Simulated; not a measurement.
# SiAsH₃ (triplet): one geometry, many settings

Aim: run SiAsH₃ (triplet) at one geometry under a spread of methods and options, and see what each costs and gives.

Method: the settings change from run to run; program: unnamed code, Gaussian basis.

23 further runs of the same task are left out: 2 for a known fault of the program, 13 that didn't finish, 8 set aside as unsound or not needed.

## Step 1: What is computed

The geometry is a PBE0/def2-TZVP stationary point (not a proven minimum). No spin-orbit coupling is included. The filled d shell of As may be among the frozen orbitals whatever the setting's name suggests; the logs give the count.

5 atoms, charge 0, spin multiplicity 3.

Atoms are counted from 1 here; the program's logs count them from 0.

Bond lengths: Si1–As2 2.357 Å, Si1–H3 1.488 Å, Si1–H4 1.488 Å, Si1–H5 1.488 Å. Angles: As2–Si1–H3 110.3°, As2–Si1–H4 110.3°, As2–Si1–H5 110.3°, H3–Si1–H4 108.7°, H3–Si1–H5 108.7°, H4–Si1–H5 108.7°.

## Step 2: MP2 on UHF/cc-pVDZ

in.yaml

```yaml
crystal:
  periodic: [false, false, false]
  atoms:
    - {symbol: Si, position_ang: [-1.650542, -0.011519, 0.004128]}
    - {symbol: As, position_ang: [0.706158, 0.004928, -0.001766]}
    - {symbol: H, position_ang: [-2.175948, 1.381149, 0.007507]}
    - {symbol: H, position_ang: [-2.158302, -0.715039, 1.213602]}
    - {symbol: H, position_ang: [-2.164376, -0.711463, -1.204855]}
basis:
  gaussian: {orbitals: cc-pVDZ, fitting: {mean_field: def2-universal-jkfit}}
magnetization: {spin_polarized: true, initial_magnetization: 2}
correlation: {method: mp2, electrons: outside_noble_gas}
accuracy: high
```

Launch:

```bash
$ dft run in.yaml --threads 1 --pin off --events-out ev --progress --plain --max-ram 2393MiB
```

Log:

```text
Functional definition: HF
  name "HF"
  cite "Fock, Z. Phys. 61, 126 (1930) doi:10.1007/BF01340294"
  parent pbe
  exchange = exact_x
  correlation = 0
448 factors; integrals over basis functions are off by at most 3.5e-1 eV
mean field evaluation 1: about -68703.4646 eV, gradient 8.0e0 eV
mean field evaluation 2: about -68704.3068 eV, gradient 2.7e0 eV
mean field evaluation 4: about -68704.4364 eV, gradient 2.3e-1 eV
mean field -68704.43739749 eV, -2524.8415048176 hartree, gradient 3.2e-8 eV, S^2 2.015545; 0 other end points of the search recorded, 0 dependent functions left out
19 core orbitals not correlated: weight in the atoms' cores, before any rotation towards them, 1.000 or more for the frozen orbitals, at most 0.000 for the correlated occupied ones
reference -68704.43739749 eV, -2524.8415048176 hartree; 7, 5 occupied and 34, 36 virtual orbitals, 448 factors
second order -4.63283635 eV of doubles, -0.00000000 eV of singles
Total energy: -68709.07023385 eV, -2525.0117584134 hartree
```

Run time: 0.54 s. Hardware: 1 thread of Arm Neoverse V2, shared host.

From the report: ⟨S²⟩ of the determinant 2.016 (pure triplet: 2.00).

## Step 3: CASSCF(8,6)/cc-pVDZ

Changes to in.yaml since step 2:

```diff
@@ -9,5 +9,4 @@
 basis:
-  gaussian: {orbitals: cc-pVDZ, fitting: {mean_field: def2-universal-jkfit}}
-magnetization: {spin_polarized: true, initial_magnetization: 2}
-correlation: {method: mp2, electrons: outside_noble_gas}
-accuracy: high
+  gaussian: {orbitals: cc-pVDZ}
+magnetization: {spin_polarized: false, initial_magnetization: 2}
+correlation: {active_space: {window: {electrons: 8, orbitals: 6}}}
```

Launched as before.

Log:

```text
Functional definition: HF
  name "HF"
  cite "Fock, Z. Phys. 61, 126 (1930) doi:10.1007/BF01340294"
  parent pbe
  exchange = exact_x
  correlation = 0
640 factors; integrals over basis functions are off by at most 1.0e-3 eV
mean field evaluation 1: about -68703.4059 eV, gradient 1.0e1 eV
mean field evaluation 2: about -68703.4071 eV, gradient 1.0e1 eV
mean field evaluation 4: about -68704.2990 eV, gradient 7.2e-1 eV
mean field evaluation 8: about -68704.3008 eV, gradient 2.8e-4 eV
mean field -68704.30082118 eV, -2524.8364857308 hartree, gradient 1.7e-6 eV, S^2 2.000000; 0 other end points of the search recorded, 0 dependent functions left out
reference -68704.30082118 eV, -2524.8364857308 hartree; 26, 24 occupied and 34, 36 virtual orbitals, 640 factors
state -68704.72827570 eV, -2524.8521943946 hartree
Total energy: -68704.72827570 eV, -2524.8521943946 hartree
```

Wall time 7.5 s (1 thread of Arm Neoverse V2, shared host).

From the report: 225 determinants; active occupations 2.00, 1.99, 1.98, 1.00, 1.00, 0.03.

## Step 4: CCSD(T) on UHF/cc-pVDZ

Changes to in.yaml since step 3:

```diff
@@ -10,3 +10,5 @@
   gaussian: {orbitals: cc-pVDZ}
-magnetization: {spin_polarized: false, initial_magnetization: 2}
-correlation: {active_space: {window: {electrons: 8, orbitals: 6}}}
+magnetization: {spin_polarized: true, initial_magnetization: 2}
+correlation: {method: ccsd_t, electrons: valence}
+scf: {lower_state_search: light}
+output: {forces: true}
```

The command is unchanged.

Log, cut to the lines that bear on the results:

```text
Functional definition: HF
  name "HF"
  cite "Fock, Z. Phys. 61, 126 (1930) doi:10.1007/BF01340294"
  parent pbe
[...]
640 factors; integrals over basis functions are off by at most 1.0e-3 eV
[...]
mean field -68704.43876361 eV, -2524.8415550214 hartree, gradient 1.3e-6 eV, S^2 2.015545; 2 other end points of the search recorded, 0 dependent functions left out
determinant -68704.43876361 eV, -2524.8415550214 hartree, with singles and doubles -68710.60050806 eV, -2525.0679949535 hartree
determinant -68701.78132085 eV, -2524.7438958012 hartree, with singles and doubles -68707.95685135 eV, -2524.9708423613 hartree
14 core orbitals not correlated: weight in the atoms' cores, before any rotation towards them, 1.000 or more for the frozen orbitals, at most 0.000 for the correlated occupied ones
reference -68704.43876361 eV, -2524.8415550214 hartree; 12, 10 occupied and 34, 36 virtual orbitals, 640 factors
second order -5.09353850 eV of doubles, -0.00000000 eV of singles
cycle   1  -6.16171954 eV  change    2.5e-5 eV  update   3.1e-4
[...]
cycle   7  -6.16175852 eV  change    1.3e-6 eV  update   8.4e-7
perturbative correction -0.15630543 eV, -0.0057441184 hartree
[...]
Total energy: -68710.75682755 eV, -2525.0737395887 hartree
Atom 0 at    -1.650542    -0.011519     0.004128 Å, force    -0.317145    -0.002215     0.000793 eV/Å
Atom 1 at     0.706158     0.004928    -0.001766 Å, force     0.478098     0.003337    -0.001196 eV/Å
Atom 2 at    -2.175948     1.381149     0.007507 Å, force    -0.054347     0.099479     0.000284 eV/Å
Atom 3 at    -2.158302    -0.715039     1.213602 Å, force    -0.053085    -0.050428     0.086534 eV/Å
Atom 4 at    -2.164376    -0.711463    -1.204855 Å, force    -0.053520    -0.050173    -0.086415 eV/Å
Dipole moment:    -0.050470    -0.000352     0.000126 e Å
```

Wall time 16 s (1 thread of Arm Neoverse V2, shared host); peak memory 0.25 GiB.

From the report: ⟨S²⟩ of the determinant 2.016 (pure triplet: 2.00); correlation -6.3181 eV; T1 0.011; largest double amplitude 0.05.

## Step 5: CCSD/def2-SVP

Changes to in.yaml since step 4:

```diff
@@ -9,6 +9,7 @@
 basis:
-  gaussian: {orbitals: cc-pVDZ}
-magnetization: {spin_polarized: true, initial_magnetization: 2}
-correlation: {method: ccsd_t, electrons: valence}
-scf: {lower_state_search: light}
+  gaussian: {orbitals: def2-SVP, fitting: {mean_field: def2-universal-jkfit}}
+magnetization: {spin_polarized: false, initial_magnetization: 2}
+hamiltonian: {xc: {name: r2SCAN}}
+correlation: {method: ccsd, electrons: outside_noble_gas}
+accuracy: high
 output: {forces: true}
```

The command is unchanged.

Log, cut to the lines that bear on the results:

```text
Functional definition: r2SCAN
  name "r2SCAN"
  cite "Furness, Kaplan, Ning, Perdew & Sun, J. Phys. Chem. Lett. 11, 8208 (2020) doi:10.1021/acs.jpclett.0c02405"
  cite "Furness, Kaplan, Ning, Perdew & Sun, J. Phys. Chem. Lett. 11, 9248 (2020) doi:10.1021/acs.jpclett.0c03077"
  parent r2scan
[...]
448 factors; integrals over basis functions are off by at most 3.6e-1 eV
[...]
mean field -68755.70490195 eV, -2526.7255508560 hartree, gradient 3.8e-8 eV, S^2 2.000000; 0 other end points of the search recorded, 0 dependent functions left out
19 core orbitals not correlated: weight in the atoms' cores, before any rotation towards them, 1.000 or more for the frozen orbitals, at most 0.000 for the correlated occupied ones
reference -68694.55349132 eV, -2524.4782779654 hartree; 7, 5 occupied and 39, 41 virtual orbitals, 448 factors
second order -4.94760846 eV of doubles, -0.30253749 eV of singles
cycle   1  -5.91030944 eV  change   -6.6e-1 eV  update   6.1e-2
[...]
cycle  21  -6.15548071 eV  change   4.8e-11 eV  update  5.0e-10
[...]
Total energy: -68700.70897203 eV, -2524.7044877091 hartree
Atom 0 at    -1.650542    -0.011519     0.004128 Å, force    -0.412735    -0.002880     0.001032 eV/Å
Atom 1 at     0.706158     0.004928    -0.001766 Å, force     0.398698     0.002782    -0.000997 eV/Å
Atom 2 at    -2.175948     1.381149     0.007507 Å, force     0.004929    -0.035940    -0.000066 eV/Å
Atom 3 at    -2.158302    -0.715039     1.213602 Å, force     0.004476     0.018065    -0.031142 eV/Å
Atom 4 at    -2.164376    -0.711463    -1.204855 Å, force     0.004632     0.017973     0.031172 eV/Å
Dipole moment:    -0.062031    -0.000433     0.000155 e Å
```

It took 35 s on 1 thread of Arm Neoverse V2, shared host; peak memory 0.33 GiB.

From the report: correlation -6.1555 eV; T1 0.022; largest double amplitude 0.06. The orbitals are Kohn-Sham ones, so correlation energy and T1 don't compare with those on Hartree-Fock orbitals.

## Step 6: The runs in one table

Where basis and cores are those of an earlier UCCSDT(Q)/cc-pVDZ run (-68710.3472 eV), and the state is the same kind, the miss against it is given.

| level | correlated | functions | energy (eV) | from UCCSDT(Q) (meV) | time |
| --- | --- | --- | --- | --- | --- |
| MP2 on UHF/cc-pVDZ | outside noble gas | 60 | -68709.0702 | 1277.0 | 0.54 s |
| CASSCF(8,6)/cc-pVDZ |  | 60 | -68704.7283 | 5618.9 | 7.5 s |
| CCSD(T) on UHF/cc-pVDZ | valence | 60 | -68710.7568 |  | 16 s |
| CCSD/def2-SVP (on r2SCAN orbitals) | outside noble gas | 65 | -68700.7090 |  | 35 s |

## Step 7: Results

| quantity | value |
| --- | --- |
| runs | 4 |
| quickest | MP2 on UHF/cc-pVDZ, 0.54 s |
| slowest | CCSD/def2-SVP (on r2SCAN orbitals), 35 s |

What this shows: Total energies in different bases, with other cores or another treatment of relativity can't be set against each other. CCSD/def2-SVP (on r2SCAN orbitals) took 64 times as long as MP2 on UHF/cc-pVDZ; the jobs differ in more than the method. Hartree-Fock, CASSCF and CASCI lack dynamic correlation by design.
